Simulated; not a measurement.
# LiBr+ (doublet): from Hartree-Fock to the top rungs at distance Br1–Li2 = 3.009 Å, cc-pVDZ, part 2 of 2

Gaussian basis; cc-pVDZ, core rule «outside noble gas», up to 15 orbitals frozen. Earlier steps stand in the parts before.

**8. CCSDT(Q) on UHF**

in.yaml reads:

```yaml
crystal:
  periodic: [false, false, false]
  atoms:
    - {symbol: Br, position_ang: [0.000000, 0.000000, 0.000000]}
    - {symbol: Li, position_ang: [0.000000, 0.000000, 3.009000]}
basis:
  gaussian: {orbitals: cc-pVDZ}
total_charge: 1
magnetization: {spin_polarized: true, initial_magnetization: 1}
correlation: {method: ccsdt_q, electrons: outside_noble_gas}
```

Started as:

```bash
$ dft run in.yaml --threads 1 --pin off --events-out ev --progress --plain --max-ram 2393MiB
```

Log, shortened:

```text
Functional definition: HF
  name "HF"
  cite "Fock, Z. Phys. 61, 126 (1930) doi:10.1007/BF01340294"
  parent pbe
[...]
742 factors; integrals over basis functions are off by at most 2.1e-7 eV
[...]
mean field -70195.06814889 eV, -2579.6211745456 hartree, gradient 5.6e-6 eV, S^2 0.756261; 9 other end points of the search recorded, 0 dependent functions left out
determinant -70195.06814889 eV, -2579.6211745456 hartree, with singles and doubles -70198.01956902 eV, -2579.7296372348 hartree
determinant -70194.53607507 eV, -2579.6016211933 hartree, with singles and doubles -70197.49105815 eV, -2579.7102148187 hartree
determinant -70195.06814889 eV, -2579.6211745456 hartree, with singles and doubles -70198.02589020 eV, -2579.7298695338 hartree
determinant -70194.53607507 eV, -2579.6016211933 hartree, with singles and doubles -70197.49663824 eV, -2579.7104198831 hartree
15 core orbitals not correlated: weight in the atoms' cores, before any rotation towards them, 1.000 or more for the frozen orbitals, at most 0.000 for the correlated occupied ones
reference -70195.06814889 eV, -2579.6211745456 hartree; 4, 3 occupied and 22, 23 virtual orbitals, 742 factors
second order -2.56271661 eV of doubles, -0.00000000 eV of singles
cycle   1  -2.87675141 eV  change   -3.1e-1 eV  update   3.6e-2
[...]
cycle  14  -2.99493038 eV  change    7.9e-8 eV  update   8.7e-7
perturbative correction -0.00389665 eV, -0.0001431992 hartree
Total energy: -70198.06697592 eV, -2579.7313794062 hartree
```

It took 6 s on 1 thread of Arm Neoverse V1, shared host.

From the report: ⟨S²⟩ of the determinant 0.756 (pure doublet: 0.75); correlation -2.9988 eV; T1 0.007; largest double amplitude 0.05.

**9. CASSCF and MRCISD+Q, 3 electrons in 3 orbitals**

in.yaml reads:

```yaml
crystal:
  periodic: [false, false, false]
  atoms:
    - {symbol: Br, position_ang: [0.000000, 0.000000, 0.000000]}
    - {symbol: Li, position_ang: [0.000000, 0.000000, 3.009000]}
basis:
  gaussian: {orbitals: cc-pVDZ}
total_charge: 1
magnetization: {spin_polarized: false, initial_magnetization: 1}
correlation: {method: fic_mrcisd_q, electrons: outside_noble_gas, active_space: {window: {electrons: 3, orbitals: 3}}}
```

The command is unchanged.

Log, shortened:

```text
Functional definition: HF
  name "HF"
  cite "Fock, Z. Phys. 61, 126 (1930) doi:10.1007/BF01340294"
  parent pbe
[...]
445 factors; integrals over basis functions are off by at most 3.6e-4 eV
[...]
mean field -70194.97068829 eV, -2579.6175929347 hartree, gradient 3.1e-6 eV, S^2 0.750000; 9 other end points of the search recorded, 0 dependent functions left out
reference -70194.97068829 eV, -2579.6175929347 hartree; 19, 18 occupied and 22, 23 virtual orbitals, 445 factors
state -70195.22880482 eV, -2579.6270785422 hartree
contracted CI cycle   1: correlation 0.00000000 eV, 0.0000000000 hartree, residual 1.27e1 eV
contracted CI cycle   2: correlation -2.67560440 eV, -0.0983266482 hartree, residual 1.46e0 eV
contracted CI cycle   3: correlation -2.71621021 eV, -0.0998188842 hartree, residual 2.78e-1 eV
[...]
contracted CI cycle   2: correlation -2.74192449 eV, -0.1007638664 hartree, residual 1.68e0 eV
contracted CI cycle   3: correlation -2.79857982 eV, -0.1028459113 hartree, residual 3.36e-1 eV
contracted CI cycle   4: correlation -2.80087303 eV, -0.1029301853 hartree, residual 6.70e-2 eV
contracted CI cycle   5: correlation -2.80096932 eV, -0.1029337241 hartree, residual 1.99e-2 eV
contracted CI cycle   6: correlation -2.80097854 eV, -0.1029340629 hartree, residual 5.74e-3 eV
contracted CI cycle   7: correlation -2.80097929 eV, -0.1029340902 hartree, residual 1.72e-3 eV
contracted CI cycle   8: correlation -2.80097935 eV, -0.1029340926 hartree, residual 5.04e-4 eV
state -70195.13620137 eV, -2579.6236754283 hartree; corrected -70198.07867527 eV, -2579.7318093493 hartree
state -70195.22880482 eV, -2579.6270785422 hartree; corrected -70198.07931014 eV, -2579.7318326805 hartree
[...]
the orbitals are reached from a further start. From the first start the search ends at -70195.13620046 eV, -2579.6236753946 hartree
Total energy: -70198.07931014 eV, -2579.7318326805 hartree
```

Wall time 5.5 s (1 thread of Arm Neoverse V1, shared host).

From the report: 5 determinants; active occupations 1.99, 1.00, 0.01.

**10. CASSCF and NEVPT2, 3 electrons in 3 orbitals**

Edit in.yaml of step 9 so:

```diff
@@ -9,2 +9,2 @@
 magnetization: {spin_polarized: false, initial_magnetization: 1}
-correlation: {method: fic_mrcisd_q, electrons: outside_noble_gas, active_space: {window: {electrons: 3, orbitals: 3}}}
+correlation: {method: sc_nevpt2, electrons: outside_noble_gas, active_space: {window: {electrons: 3, orbitals: 3}}}
```

Launched as before.

Log, shortened:

```text
Functional definition: HF
  name "HF"
  cite "Fock, Z. Phys. 61, 126 (1930) doi:10.1007/BF01340294"
  parent pbe
[...]
445 factors; integrals over basis functions are off by at most 3.6e-4 eV
[...]
mean field -70194.97068829 eV, -2579.6175929347 hartree, gradient 3.1e-6 eV, S^2 0.750000; 9 other end points of the search recorded, 0 dependent functions left out
reference -70194.97068829 eV, -2579.6175929347 hartree; 19, 18 occupied and 22, 23 virtual orbitals, 445 factors
state -70195.22880482 eV, -2579.6270785422 hartree
state -70195.22880482 eV, -2579.6270785422 hartree; corrected -70197.68094625 eV, -2579.7171930774 hartree
state -70195.14915190 eV, -2579.6241513514 hartree
state -70195.14915190 eV, -2579.6241513514 hartree; corrected -70197.67452115 eV, -2579.7169569595 hartree
state -70195.22880482 eV, -2579.6270785422 hartree; corrected -70197.68094625 eV, -2579.7171930774 hartree
state -70195.13620137 eV, -2579.6236754283 hartree
state -70195.13620137 eV, -2579.6236754283 hartree; corrected -70197.66986604 eV, -2579.7167858875 hartree
state -70195.22880482 eV, -2579.6270785422 hartree; corrected -70197.68094625 eV, -2579.7171930774 hartree
[...]
the orbitals are reached from a further start. From the first start the search ends at -70195.13620046 eV, -2579.6236753946 hartree
Total energy: -70197.68094625 eV, -2579.7171930774 hartree
```

Wall time 5 s (1 thread of Arm Neoverse V1, shared host).

From the report: 5 determinants; active occupations 1.99, 1.00, 0.01.

**11. Full CI**

Edit in.yaml of step 10 so:

```diff
@@ -9,2 +9,2 @@
 magnetization: {spin_polarized: false, initial_magnetization: 1}
-correlation: {method: sc_nevpt2, electrons: outside_noble_gas, active_space: {window: {electrons: 3, orbitals: 3}}}
+correlation: {method: fci, electrons: outside_noble_gas}
```

Launched as before.

Log, shortened:

```text
Functional definition: HF
  name "HF"
  cite "Fock, Z. Phys. 61, 126 (1930) doi:10.1007/BF01340294"
  parent pbe
[...]
742 factors; integrals over basis functions are off by at most 2.1e-7 eV
[...]
mean field -70194.97069085 eV, -2579.6175930287 hartree, gradient 1.2e-6 eV, S^2 0.750000; 9 other end points of the search recorded, 0 dependent functions left out
[...]
determinant -70194.97069085 eV, -2579.6175930287 hartree, with singles and doubles -70198.01465006 eV, -2579.7294564663 hartree
determinant -70194.44243200 eV, -2579.5981798739 hartree, with singles and doubles -70197.48721819 eV, -2579.7100737025 hartree
determinant -70194.97069085 eV, -2579.6175930287 hartree, with singles and doubles -70198.02143830 eV, -2579.7297059296 hartree
determinant -70194.44243200 eV, -2579.5981798739 hartree, with singles and doubles -70197.49227915 eV, -2579.7102596895 hartree
15 core orbitals not correlated: weight in the atoms' cores, before any rotation towards them, 1.000 or more for the frozen orbitals, at most 0.000 for the correlated occupied ones
reference -70194.97069085 eV, -2579.6175930287 hartree; 4, 3 occupied and 22, 23 virtual orbitals, 742 factors
state -70198.06509876 eV, -2579.7313104221 hartree
Total energy: -70198.06509876 eV, -2579.7313104221 hartree
```

Wall time 1.9 min (1 thread of Arm Neoverse V1, shared host); peak memory 0.96 GiB.

From the report: 9,717,824 determinants, symmetry B2.

**12. How many determinants matter**

Natural occupations of the FCI state about the gap (report; correlated orbitals 1 to 10): 1.976, 1.964, 1.961, 0.996, 0.017, 0.015, 0.013, 0.013, 0.013, 0.011. The count of effectively unpaired electrons, Σ n²(2 − n)², is 1.02; a single determinant of this spin has 1.

**13. Misses and costs**

The yardstick is full CI for this spin, exact in this basis with these frozen cores. Rows without a time come out of other runs: HF, MP2 and CCSD of CCSD(T), CCSDT of CCSDT(Q), CASSCF and MRCISD of the multireference runs. The times of RCCSD(T), UCCSD(T) include forces.

Differences are taken before rounding.

```
       method  energy from the lowest RHF (meV)  from FCI (meV)     time
          RHF                               0.0         +3094.4         
          UHF                             -97.5         +2997.0         
         RMP2                           -2672.8          +421.6         
         UMP2                           -2660.2          +434.2         
         CISD                           -2959.6          +134.8    1.4 s
        RCCSD                           -3051.0           +43.4         
        UCCSD                           -3055.2           +39.2         
     RCCSD(T)                           -3084.3           +10.1    3.1 s
     UCCSD(T)                           -3086.7            +7.7    2.7 s
      BCCD(T)                           -3084.4           +10.1    2.5 s
       RCCSDT                           -3090.2            +4.3         
       UCCSDT                           -3092.4            +2.0         
    RCCSDT(Q)                           -3094.1            +0.3      7 s
    UCCSDT(Q)                           -3096.3            -1.9      6 s
  CASSCF pair                            -258.1         +2836.3         
  NEVPT2 pair                           -2710.3          +384.2      5 s
  MRCISD pair                           -2976.1          +118.3         
MRCISD+Q pair                           -3108.6           -14.2    5.5 s
          FCI                           -3094.4               0  1.9 min
```

Among the levels timed on like hardware and quicker than the yardstick, those that no quicker one beats, quickest first: CISD (1.4 s, +134.8 meV); BCCD(T) (2.5 s, +10.1 meV); UCCSD(T) (2.7 s, +7.7 meV); UCCSDT(Q) (6 s, -1.9 meV); RCCSDT(Q) (7 s, +0.3 meV).

**14. What came out**

The summary covers parts 1 to 2.

| quantity | value |
| --- | --- |
| FCI below the RHF energy | -3.0944 eV |
| RMP2 from FCI | +421.6 meV |
| UMP2 from FCI | +434.2 meV |
| RCCSD from FCI | +43.4 meV |
| RCCSD(T) from FCI | +10.1 meV |
| UCCSD(T) from FCI | +7.7 meV |
| RCCSDT(Q) from FCI | +0.3 meV |
| UCCSDT(Q) from FCI | -1.9 meV |
| NEVPT2 pair from FCI | +384.2 meV |
| MRCISD+Q pair from FCI | -14.2 meV |
| levels within 1 kcal/mol (43 meV) | UCCSD, RCCSD(T), UCCSD(T), BCCD(T), RCCSDT, UCCSDT, RCCSDT(Q), UCCSDT(Q), MRCISD+Q pair |
| T1 diagnostic | 0.012 |
| effectively unpaired electrons | 1.02 |

RCCSD(T) lands +10.1 meV from the yardstick (0.3 % of the correlation energy). MRCISD+Q pair falls below full CI: the +Q correction isn't variational, and the cores differ from full CI's. One determinant dominates. Of the multireference levels listed MRCISD+Q pair comes nearest in total energy (-14.2 meV), which doesn't show that its space is the better one. These misses are within one basis, not against nature; the frozen cores of restricted and unrestricted runs differ, which can shift their rows.

RCCSDT(Q) reaches 0.3 meV from the reference in 7 s, where FCI took 1.9 min; the quickest level in the cost chart, CISD, takes 1.4 s and misses by 134.8 meV.
